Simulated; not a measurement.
**CaO: trial inputs**

Aim: change settings of a sound input for CaO at random, sound and unsound, see how each run ends, and step back from each failure until it runs.

Program: an electronic-structure code. Level of theory: DFT PBE, scalar-relativistic, plane waves, PAW for the reference; the trials change it, as their inputs show. These are calculated values, not measurements.

14 further runs of the same task are left out: 5 that didn't finish, 9 set aside as unsound or not needed.

## 1. Starting point

It takes space group Fm-3m (No. 225, cubic). Conventional cell: a = 4.807 Å, b = 4.807 Å, c = 4.807 Å, α = 90.00°, β = 90.00°, γ = 90.00°. Ca (site symmetry m-3m) has 6 O at 2.40 Å as nearest neighbours. Around O (site symmetry m-3m) lie 6 Ca at 2.40 Å.

As a file:

```
Ca O
1.0
     0.00000    2.40356    2.40356
     2.40356    0.00000    2.40356
     2.40356    2.40356    0.00000
Ca O
1 1
Direct
  0.00000 0.00000 0.00000
  0.50000 0.50000 0.50000
```

The structure comes from the Materials Project (structure only); it is used as listed.

## 2. The reference input

Contents of input.yaml:

```yaml
crystal:
  lattice:
    - [0.0, 2.403555696, 2.403555696]
    - [2.403555696, 0.0, 2.403555696]
    - [2.403555696, 2.403555696, 0.0]
  atoms:
    - { symbol: Ca, position: [0.0, 0.0, 0.0] }
    - { symbol: O, position: [0.5, 0.5, 0.5] }
basis:
  ecutwfc: 420
kpoints:
  mp_grid: { grid: [8, 8, 8] }
hamiltonian:
  xc: pbe
scf:
  occupations: { method: gaussian, width: 0.1 }
output:
  forces: true
  stress: true
  eigenvalues: true
```

It was run beforehand and gave: -1193.8603 eV/atom at zero smearing, pressure 1.61 GPa, largest force 0.000 eV/Å, gap on the mesh 3.66 eV, in 7 SCF cycles and 1.8 s.

The inputs are trials, many of them unsound on purpose. Their numbers show the effect of the settings and aren't properties of the material. Energies are extrapolated to zero smearing. Many trials also carry a cap on SCF cycles, which stays when other changes are undone.

## 3. Trial 1

Contents of input.yaml:

```yaml
crystal:
  lattice:
    - [0.0, 2.4886386965, 2.4886386965]
    - [2.4886386965, 0.0, 2.4886386965]
    - [2.4886386965, 2.4886386965, 0.0]
  atoms:
    - { symbol: Ca, position: [0.0, 0.0, 0.0] }
    - { symbol: O, position: [0.5, 0.5, 0.5] }
basis:
  ecutwfc: 420
kpoints:
  mp_grid: { grid: [8, 8, 8] }
hamiltonian:
  xc: pbe
scf:
  occupations: { method: gaussian, width: 0.1 }
  max_iter: 30
  convergence: { dr2_threshold: "1e-7 eV" }
output:
  forces: true
  stress: true
  eigenvalues: true
```

The run is started by

```sh
dft run input.yaml --threads 1 --pin off --max-ram 1331MiB --backend cpu --events-out ev --progress --plain --runs-dir out
```

Output:

```text
Warning: output.stress: scf.convergence.dr2_threshold = 1e-7 eV (the SCF's general default) is looser than the 2e-10 eV advised for a printed stress (1e-10 eV for each atom of the cell: 2). What an SCF threshold leaves in a stress goes as its square root, and in the free energy as the threshold itself, and one threshold admits the most on a small cell: of the crystals measured, under no hybrid functional and no lock of the moments, on runs that ended without the residual-converged pass, on stresses that held no estimate of that error, the worst erred by over 100 MPa in a component at 1e-7 eV an atom and by under 5 at 1e-10. Set scf.convergence.dr2_threshold to 2e-10 eV or tighter. The threshold is an SCF's pass mark: one that does not reach it within its budget of iterations ends unconverged, or closes short of it on a stop that the run arms, and scf.convergence.dr2_threshold's page says what that costs each kind of run
Warning: RAYON_NUM_THREADS=1 ignored (pool sized by the plan → 1); use --threads N
Engine: dft, x86_64-unknown-linux-gnu
Pseudopotentials: kind: paw
Pseudopotential: Ca, paw, valence charge 10, recommended cutoff 420 eV (normal), Ca.paw
Pseudopotential: O, paw, valence charge 6, recommended cutoff 420 eV (normal), O.paw
Functional definition: PBE
  parameter kappa = 0.804
  parameter beta = 0.06672455060314922
  exchange = pbe_x(kappa = kappa, mu = beta*pi^2/3)
  correlation = pbe_c(beta = beta)
Crystal: 2 atoms, lattice volume = 30.826 Å³
Basis set: ecut = 420 eV, 609 PW (Γ), exchange–correlation on 48×48×48 points (8 copies of the dense FFT grid, shifted against one another)
Bands: 12, of which v1, the nominal top of the filled ones, is band 8 counted from 1 (7 counted from 0)
Symmetry: 48 space group operations
Space group: Fm-3m (ITA 225), of the structure as read, at distance tolerance 3.1e-5 Å
k-points: 29 of 512
Non-local potential: Ca, projectors of the file, l = 0: 3, l = 1: 2, l = 2: 2
Non-local potential: O, projectors of the file, l = 0: 2, l = 1: 2, l = 2: 1
PAW form: soft (Blöchl's): semilocal exchange-correlation on the pseudo side does not see the compensation charge
PAW one-centre angular grid: Ca, 110 points (default); XC on 64 Gauss nodes
PAW one-centre angular grid: O, 110 points (default); XC on 64 Gauss nodes
Initial density: superposition of atomic densities (neutral atoms: chi_scale 0, normalization atom), corrected by the library's trained network
Initial wavefunctions: pseudopotential atomic-orbital guess
Functional: x = pbe(κ = 0.804, μ = 0.2195149727645171), c = pbe(β = 0.06672455060314922)
SCF iter   1: F=—  HF=-2387.653452 eV  |F-HF|=—  |Δ(HF+E_count)|=         —  Δρ=1.63e-3  dr2=8.15e-4  ethr=1.77e-3  ⟨swp⟩=6.7  Hψ=2344  notcnv=0
preconditioner: auto → none  [insulator: Δε(μ)=3.654 eV  Ē_g=17.711 eV  σ=0.100 eV  W_gap=1.00  n_scr=8 (ndim 8)  ℏωp=25.0 eV  f_vac=0.000  D(μ)=0.00/eV (n_scr^D=0)  ε∞_Penn≈3.0]
SCF iter   2: F=—  HF=-2387.653537 eV  |F-HF|=—  |Δ(HF+E_count)|=   8.55e-5  Δρ=1.61e-3  dr2=8.01e-4  ethr=5.09e-6  ⟨swp⟩=2.6  Hψ=790  notcnv=0
SCF iter   3: F=—  HF=-2387.653428 eV  |F-HF|=—  |Δ(HF+E_count)|=   1.09e-4  Δρ=7.58e-4  dr2=1.89e-4  ethr=5.01e-6  ⟨swp⟩=1.2  Hψ=355  notcnv=0
SCF iter   4: F=—  HF=-2387.653423 eV  |F-HF|=—  |Δ(HF+E_count)|=   5.05e-6  Δρ=1.21e-4  dr2=5.38e-6  ethr=1.18e-6  ⟨swp⟩=2.0  Hψ=429  notcnv=0
SCF iter   5: F=—  HF=-2387.653459 eV  |F-HF|=—  |Δ(HF+E_count)|=   3.58e-5  Δρ=3.44e-5  dr2=4.31e-7  ethr=3.36e-8  ⟨swp⟩=2.0  Hψ=433  notcnv=0
SCF iter   6: F=-2387.653459 eV  HF=-2387.653459 eV  |F-HF|=3.76e-8  |Δ(HF+E_count)|=   9.13e-8  Δρ=1.09e-5  dr2=4.26e-8  ethr=6.25e-10  ⟨swp⟩=4.9  Hψ=1586  notcnv=0
SCF 1 converged in 6 iterations: F = -2387.653459 eV  dr2 = 4.26e-8
SCF converged after 6 iterations
Free energy (F): -2387.653459 eV
Harris-Foulkes:  -2387.653459 eV  (|F-HF|=3.76e-8)
Internal energy: -2387.653459 eV  (E = F + TS)
E sigma→0 (E₀):  -2387.653459 eV
Fermi energy:    8.428280 eV
--- Per-component energies (eV) ---
  E_band       = -121.186686
  E_kinetic    = 452.776951
  E_local      = -945.904306  (includes V_loc(G=0)·N_el)
  E_nonlocal   = 111.133087
  E_hartree    = 313.732719
  E_xc         = -212.339642
  E_vxc        = -267.038077  (∫ρ·V_xc dr)
  E_paw        = -1015.917465  (= ΣΔE_a)
  E_vpaw       = -99.619230  (= ΣTr[D̂ρ^β])
  E_aug_tail   = 0.002382  (compensation charges beyond the density's cutoff)
  E_ewald      = -1091.137186
  E_smearing   = -0.000000  (= −TS)
  E_closure    = 0.000000  (closes the sum)
  Σ components = -2387.653459   (vs F -2387.653459, Δ=0.00e0)
--- Forces (eV/Å), atoms counted from 1 ---
  atom   1  Ca    -0.00000000    -0.00000000     0.00000000
  atom   2  O      0.00000000    -0.00000000    -0.00000000
  max |Σ_I F_I| component: 1.07e-29 eV/Å
--- Stress (GPa, compression-positive) ---
       -7.775994       0.000000      -0.000000
       -0.000000      -7.775994      -0.000000
        0.000000      -0.000000      -7.775994
  P = ⅓ Tr σ = -7.7760 GPa (-77.760 kbar)
--- Band table (eV; the first three rows and the last of 29) ---
  k-point 0: bands = ["-31.4898", "-12.3146", "-12.3146", "-12.3146", "-8.7219", "6.6010", "6.6010", "6.6010", "10.5284", "12.5620", "12.5620", "12.5620"]
  k-point 1: bands = ["-31.4806", "-12.4377", "-12.3206", "-12.3206", "-8.5857", "6.0997", "6.4286", "6.4286", "11.1919", "12.5155", "12.7917", "12.7917"]
  k-point 2: bands = ["-31.4583", "-12.7052", "-12.3350", "-12.3350", "-8.2853", "5.1908", "6.0536", "6.0536", "12.4613", "12.6738", "13.3918", "13.3918"]
  k-point 28: bands = ["-31.4068", "-12.6023", "-12.6023", "-12.5769", "-8.2642", "5.4752", "5.5636", "5.5636", "12.5896", "12.5896", "14.2831", "15.4385"]
```

Wall time 1.9 s (1 thread of an x86-64 CPU, shared host); peak memory 0.28 GiB.

The run converges in 6 SCF iterations on 29 irreducible k-points: energy 33.6 meV per atom above the reference, pressure -7.78 GPa, gap between the k-points 3.65 eV. It warns that the typed SCF threshold is loose for the stress.

## 4. Trial 2

input.yaml: that of step 2 with these lines changed.

```diff
@@ -14,4 +14,6 @@
   xc: pbe
+  hubbard: { sites: [{ species: O, l: p, u_eff: 2.3 }] }
 scf:
-  occupations: { method: gaussian, width: 0.1 }
+  occupations: { method: fixed }
+  max_iter: 300
 output:
@@ -20 +22,4 @@
   eigenvalues: true
+magnetization:
+  spin_polarized: true
+  initial_magnetization: 20
```

The run is started by

```sh
dft run input.yaml --threads 1 --pin off --max-ram 1331MiB --backend cpu --events-out ev --progress --plain --runs-dir out
```

Output:

```text
Error: inconsistent input (scf.occupations.method, magnetization): a σ = 0 step fill (method: fixed, or a smearing width below the step floor) with no hard lock on the total moment puts the same N_el/2 bands in each spin channel, which gives a total moment of zero, but the starting moments sum to +20.0000 μB; make the starting moments (crystal.atoms[].spin / magnetization.per_species / magnetization.initial_magnetization) sum to zero, or set magnetization.spin_locking.lock_magnetization: hard with an even integer magnetization.initial_magnetization, or use a smearing method with a finite width, such as fermi_dirac
```

Run time: 0.28 s. Hardware: 1 thread, shared host; peak memory 0.08 GiB.

The program refuses the input.

## 5. Trial 2, with the spin settings set back

input.yaml: that of step 4 with these lines changed.

```diff
@@ -22,4 +22 @@
   eigenvalues: true
-magnetization:
-  spin_polarized: true
-  initial_magnetization: 20
```

The run is started by

```sh
dft run input.yaml --threads 1 --pin off --max-ram 1331MiB --backend cpu --events-out ev --progress --plain --runs-dir out
```

Output, shortened:

```text
Warning: RAYON_NUM_THREADS=1 ignored (pool sized by the plan → 1); use --threads N
Ca: projections on atomic orbitals take those of the free atom [Ne] 3s2 3p6 4s2, of charge +0.00 (hamiltonian.pseudopotentials.projection_atoms); the dataset's partial waves leave at most 2.9e-7 of an orbital's norm unspanned inside its sphere
O: projections on atomic orbitals take those of the free atom [He] 2s2 2p4, of charge +0.00 (hamiltonian.pseudopotentials.projection_atoms); the dataset's partial waves leave at most 1.9e-8 of an orbital's norm unspanned inside its sphere
[...]
Pseudopotentials: kind: paw
Pseudopotential: Ca, paw, valence charge 10, recommended cutoff 420 eV (normal), Ca.paw
Pseudopotential: O, paw, valence charge 6, recommended cutoff 420 eV (normal), O.paw
Functional definition: PBE
[...]
Crystal: 2 atoms, lattice volume = 27.771 Å³
[...]
SCF iter   1: F=—  HF=-2387.267030 eV  |F-HF|=—  |Δ(HF+E_count)|=         —  Δρ=9.21e-2  dr2=2.15e0  ethr=3.10e-3  ⟨swp⟩=4.1  Hψ=2028  notcnv=0  defer=1
[...]
SCF iter   7: F=-2387.173902 eV  HF=-2387.173902 eV  |F-HF|=1.25e-9  |Δ(HF+E_count)|=   3.25e-7  Δρ=1.18e-5  dr2=1.63e-8  ethr=6.25e-10  ⟨swp⟩=5.2  Hψ=2120  notcnv=0
[...]
SCF converged after 7 iterations
Free energy (F): -2387.173902 eV
[...]
E sigma→0 (E₀):  -2387.173902 eV
Fermi energy:    7.041831 eV
[...]
--- Forces (eV/Å), atoms counted from 1 ---
  atom   1  Ca    -0.00000000     0.00000000     0.00000000
  atom   2  O      0.00000000    -0.00000000    -0.00000000
[...]
--- Stress (GPa, compression-positive) ---
        0.592112       0.000000       0.000000
        0.000000       0.592112       0.000000
       -0.000000      -0.000000       0.592112
  P = ⅓ Tr σ = 0.5921 GPa (5.921 kbar)
--- Band table (eV; the first three rows and the last of 29) ---
  k-point 0: bands = ["-30.0592", "-10.8249", "-10.8249", "-10.8249", "-7.5349", "7.0418", "7.0418", "7.0418", "12.4963", "13.8779", "13.8779", "13.8779"]
[...]
Occupation matrices written to <dir>
```

It took 3.3 s on 1 thread of an x86-64 CPU, shared host; peak memory 0.28 GiB.

The run converges in 7 SCF iterations on 29 irreducible k-points: pressure 0.59 GPa, gap between the k-points 4.28 eV. Under a U the state reached may not be the lowest.

## 6. Trial 3

input.yaml: that of step 2 with these lines changed.

```diff
@@ -9,3 +9,3 @@
 basis:
-  ecutwfc: 420
+  ecutwfc: 280
 kpoints:
@@ -13,5 +13,6 @@
 hamiltonian:
-  xc: pbe
+  xc: r2scan
+  hubbard: { sites: [{ species: O, l: p, u_eff: 4.5 }] }
 scf:
-  occupations: { method: gaussian, width: 0.1 }
+  occupations: { method: tetrahedron_uncorrected }
 output:
```

The run is started by

```sh
dft run input.yaml --threads 1 --pin off --max-ram 1331MiB --backend cpu --events-out ev --progress --plain --runs-dir out
```

Output, shortened:

```text
Warning: basis.ecutwfc = 280 eV is below the records' recommended 500 eV, and the density's cutoff is lower with it unless basis.ecutrho_ratio is high enough to keep the records' density cutoff: compare with a run at a higher cutoff
Warning: RAYON_NUM_THREADS=1 ignored (pool sized by the plan → 1); use --threads N
Ca: projections on atomic orbitals take those of the free atom [Ne] 3s2 3p6 4s2, of charge +0.00 (hamiltonian.pseudopotentials.projection_atoms); the dataset's partial waves leave at most 2.9e-7 of an orbital's norm unspanned inside its sphere
O: projections on atomic orbitals take those of the free atom [He] 2s2 2p4, of charge +0.00 (hamiltonian.pseudopotentials.projection_atoms); the dataset's partial waves leave at most 1.9e-8 of an orbital's norm unspanned inside its sphere
[...]
Pseudopotentials: kind: paw
Pseudopotential: Ca, paw, valence charge 10, recommended cutoff 500 eV (meta_gga), Ca.paw
Pseudopotential: O, paw, valence charge 6, recommended cutoff 500 eV (meta_gga), O.paw
[...]
Space group: Fm-3m (ITA 225), of the structure as read, at distance tolerance 3.0e-5 Å
k-points: 29 of 512
[...]
SCF iter   1: F=—  HF=-2391.552236 eV  |F-HF|=—  |Δ(HF+E_count)|=         —  Δρ=8.73e-2  dr2=1.54e0  dr2_τ=4.35e-2  ethr=3.10e-3  ⟨swp⟩=7.1  Hψ=2442  notcnv=0
[...]
SCF iter   8: F=-2392.321755 eV  HF=-2392.321755 eV  |F-HF|=9.97e-9  |Δ(HF+E_count)|=   2.55e-8  Δρ=5.78e-6  dr2=1.28e-8  dr2_τ=4.63e-10  ethr=6.25e-10  ⟨swp⟩=3.8  Hψ=966  notcnv=0
[...]
SCF converged after 8 iterations
Free energy (F): -2392.321755 eV
[...]
E sigma→0 (E₀):  -2392.321755 eV
Fermi energy:    5.968289 eV
[...]
--- Forces (eV/Å), atoms counted from 1 ---
  atom   1  Ca    -0.00000000     0.00000000     0.00000000
  atom   2  O      0.00000000    -0.00000000    -0.00000000
[...]
--- Stress (GPa, compression-positive) ---
       -1.442312      -0.000000      -0.000000
       -0.000000      -1.442312      -0.000000
       -0.000000       0.000000      -1.442312
  P = ⅓ Tr σ = -1.4423 GPa (-14.423 kbar)
--- Band table (eV; the first three rows and the last of 29) ---
  k-point 0: bands = ["-31.9244", "-11.8050", "-11.8050", "-11.8050", "-8.7350", "5.9683", "5.9683", "5.9683", "12.8292", "14.1123", "14.1123", "14.1123"]
[...]
Occupation matrices written to <dir>
```

Wall time 3.9 s (1 thread of an x86-64 CPU, shared host); peak memory 0.3 GiB.

The run converges in 8 SCF iterations on 29 irreducible k-points: pressure -1.44 GPa, gap between the k-points 5.52 eV. It warns that the cutoff lies under the recommended one. Under a U the state reached may not be the lowest.

## 7. Trial 4

input.yaml: that of step 2 with these lines changed.

```diff
@@ -9,3 +9,3 @@
 basis:
-  ecutwfc: 420
+  ecutwfc: 340
 kpoints:
```

The run is started by

```sh
dft run input.yaml --threads 1 --pin off --max-ram 1331MiB --backend cpu --events-out ev --progress --plain --runs-dir out
```

Output, shortened:

```text
Warning: basis.ecutwfc = 340 eV is below the records' recommended 420 eV, and the density's cutoff is lower with it unless basis.ecutrho_ratio is high enough to keep the records' density cutoff: compare with a run at a higher cutoff
Warning: RAYON_NUM_THREADS=1 ignored (pool sized by the plan → 1); use --threads N
[...]
Pseudopotentials: kind: paw
Pseudopotential: Ca, paw, valence charge 10, recommended cutoff 420 eV (normal), Ca.paw
Pseudopotential: O, paw, valence charge 6, recommended cutoff 420 eV (normal), O.paw
Functional definition: PBE
[...]
Crystal: 2 atoms, lattice volume = 27.771 Å³
Basis set: ecut = 340 eV, 411 PW (Γ), exchange–correlation on 48×48×48 points (8 copies of the dense FFT grid, shifted against one another)
Bands: 12, of which v1, the nominal top of the filled ones, is band 8 counted from 1 (7 counted from 0)
Symmetry: 48 space group operations
Space group: Fm-3m (ITA 225), of the structure as read, at distance tolerance 3.0e-5 Å
k-points: 29 of 512
[...]
SCF iter   1: F=—  HF=-2387.594880 eV  |F-HF|=—  |Δ(HF+E_count)|=         —  Δρ=5.61e-3  dr2=1.53e-3  ethr=1.77e-3  ⟨swp⟩=7.0  Hψ=2395  notcnv=0
[...]
SCF iter   7: F=-2387.596188 eV  HF=-2387.596188 eV  |F-HF|=1.34e-8  |Δ(HF+E_count)|=   1.18e-8  Δρ=6.99e-6  dr2=1.59e-8  ethr=6.25e-10  ⟨swp⟩=4.2  Hψ=1089  notcnv=0
[...]
SCF converged after 7 iterations
Free energy (F): -2387.596188 eV
[...]
E sigma→0 (E₀):  -2387.596188 eV
Fermi energy:    9.515691 eV
[...]
--- Forces (eV/Å), atoms counted from 1 ---
  atom   1  Ca    -0.00000000     0.00000000     0.00000000
  atom   2  O      0.00000000    -0.00000000    -0.00000000
[...]
--- Stress (GPa, compression-positive) ---
        1.547084      -0.000000      -0.000000
        0.000000       1.547084      -0.000000
       -0.000000      -0.000000       1.547084
  P = ⅓ Tr σ = 1.5471 GPa (15.471 kbar)
--- Band table (eV; the first three rows and the last of 29) ---
  k-point 0: bands = ["-29.9528", "-10.7185", "-10.7185", "-10.7185", "-7.8504", "7.6832", "7.6832", "7.6832", "12.4090", "13.9279", "13.9279", "13.9279"]
[...]
```

It took 1.6 s on 1 thread of an x86-64 CPU, shared host; peak memory 0.28 GiB.

The run converges in 7 SCF iterations on 29 irreducible k-points: energy 62.2 meV per atom above the reference, pressure 1.55 GPa, gap between the k-points 3.66 eV. It warns that the cutoff lies under the recommended one.

## 8. Trial 5

input.yaml: that of step 2 with these lines changed.

```diff
@@ -11,3 +11,3 @@
 kpoints:
-  mp_grid: { grid: [8, 8, 8] }
+  mp_grid: { kspacing: 0.5 }
 hamiltonian:
```

The run is started by

```sh
dft run input.yaml --threads 1 --pin off --max-ram 1331MiB --backend cpu --events-out ev --progress --plain --runs-dir out
```

Output, shortened:

```text
Warning: RAYON_NUM_THREADS=1 ignored (pool sized by the plan → 1); use --threads N
[...]
Pseudopotentials: kind: paw
Pseudopotential: Ca, paw, valence charge 10, recommended cutoff 420 eV (normal), Ca.paw
Pseudopotential: O, paw, valence charge 6, recommended cutoff 420 eV (normal), O.paw
Functional definition: PBE
[...]
Crystal: 2 atoms, lattice volume = 27.771 Å³
Basis set: ecut = 420 eV, 537 PW (Γ), exchange–correlation on 48×48×48 points (8 copies of the dense FFT grid, shifted against one another)
Bands: 12, of which v1, the nominal top of the filled ones, is band 8 counted from 1 (7 counted from 0)
Symmetry: 48 space group operations
Space group: Fm-3m (ITA 225), of the structure as read, at distance tolerance 3.0e-5 Å
k-points: 10 of 125
[...]
SCF iter   1: F=—  HF=-2387.720041 eV  |F-HF|=—  |Δ(HF+E_count)|=         —  Δρ=1.01e-3  dr2=2.09e-4  ethr=1.77e-3  ⟨swp⟩=7.1  Hψ=823  notcnv=0
[...]
SCF iter   7: F=-2387.720163 eV  HF=-2387.720163 eV  |F-HF|=3.34e-8  |Δ(HF+E_count)|=   6.19e-8  Δρ=1.20e-5  dr2=4.00e-8  ethr=6.25e-10  ⟨swp⟩=4.0  Hψ=348  notcnv=0
[...]
SCF converged after 7 iterations
Free energy (F): -2387.720163 eV
[...]
E sigma→0 (E₀):  -2387.720163 eV
Fermi energy:    9.607305 eV
[...]
--- Forces (eV/Å), atoms counted from 1 ---
  atom   1  Ca    -0.00000000     0.00000000     0.00000000
  atom   2  O      0.00000000     0.00000000     0.00000000
[...]
--- Stress (GPa, compression-positive) ---
        1.613760       0.000000      -0.000000
       -0.000000       1.613760      -0.000000
       -0.000000       0.000000       1.613760
  P = ⅓ Tr σ = 1.6138 GPa (16.138 kbar)
--- Band table (eV; the first three rows and the last of 10) ---
  k-point 0: bands = ["-29.9518", "-10.7173", "-10.7173", "-10.7173", "-7.8248", "7.6905", "7.6905", "7.6905", "12.4171", "13.9258", "13.9258", "13.9258"]
[...]
```

Run time: 1.1 s. Hardware: 1 thread of an x86-64 CPU, shared host; peak memory 0.27 GiB.

The run converges in 7 SCF iterations on 10 irreducible k-points: energy 0.25 meV per atom above the reference, pressure 1.61 GPa, gap between the k-points 3.84 eV.

## 9. Trial 6

input.yaml: that of step 2 with these lines changed.

```diff
@@ -8,2 +8,3 @@
     - { symbol: O, position: [0.5, 0.5, 0.5] }
+  symmetry: { time_reversal: false }
 basis:
@@ -15,3 +16,3 @@
 scf:
-  occupations: { method: gaussian, width: 0.1 }
+  occupations: { method: fixed }
 output:
```

The run is started by

```sh
dft run input.yaml --threads 1 --pin off --max-ram 1331MiB --backend cpu --events-out ev --progress --plain --runs-dir out
```

Output:

```text
Error: inconsistent input (crystal.symmetry.time_reversal, crystal.symmetry.detect): time_reversal: false is refused where crystal.symmetry.detect is not typed false — with detection left on, false cannot take time reversal from the run: detection, or the section that takes its place, decides whether it is kept; type detect: false (a key that needs symmetry detection or time reversal refuses this as the deck is read) to solve every point of the mesh, or of kpoints.list, by itself, or drop time_reversal
```

It took 0.03 s on 1 thread, shared host; peak memory 0.05 GiB.

The program refuses the input.

[end of part 1 of 2]
